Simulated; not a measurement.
Crystal: Cu3O2.

```
CELL_PARAMETERS angstrom
-2.02298 2.02298 3.67362
2.02298 -2.02298 3.67362
2.02298 2.02298 -3.67362
ATOMIC_POSITIONS crystal
Cu 0.00000 0.00000 0.00000
Cu 0.75000 0.25000 0.50000
Cu 0.25000 0.75000 0.50000
O 0.50000 0.00000 0.50000
O 0.00000 0.50000 0.50000
```

The cell comes from a database or a generator and needn't be the stable form of this composition.

Base run:

* Program: an electronic-structure code
* Functional: PBE
* Potentials or basis: built-in PAW
* Cutoff: 420 eV
* Density cutoff: 1680 eV
* k mesh: 9 × 9 × 9
* Occupations: fermi-dirac, width 0.05 eV
* Spin: no spin polarisation

Its results: band gap on the k mesh none (metal or under the smearing width); pressure 0.7 GPa.

Task: The run is repeated on the same cell with these changes: functional from PBE to PBEsol. What comes out?

Result: Band gap on the k mesh none (metal or under the smearing width); pressure -6.2 GPa.

PBEsol binds more tightly than PBE, so the same cell stands under less pressure.

Caveats: an odd number of electrons without spin polarisation forces a metal; a magnetic or distorted state may lie lower; the run has no spin polarisation; semilocal functionals often make such compounds metallic where correlation or magnetic order opens a gap, which also shifts bond lengths; the PAW data sets come from PBE, with cores solved anew for the run's functional, which leaves a small shift of forces and pressure (some runs).

Not every run made on this cell is shown here.

Wall-clock times with 5 atoms in the input: PBE band structure, 14 s on 2 threads of Arm Neoverse V1; PBEsol band structure, 20 s on one thread of Intel Xeon at 2.3 GHz. Launch command of the longer: `dft run input.yaml --threads 1 --pin off --max-ram 3584MiB --backend cpu --events-out ev --progress --plain --runs-dir out`. The times give a sense of scale, and aren't a controlled comparison. The hosts were shared, and the program was a development build.
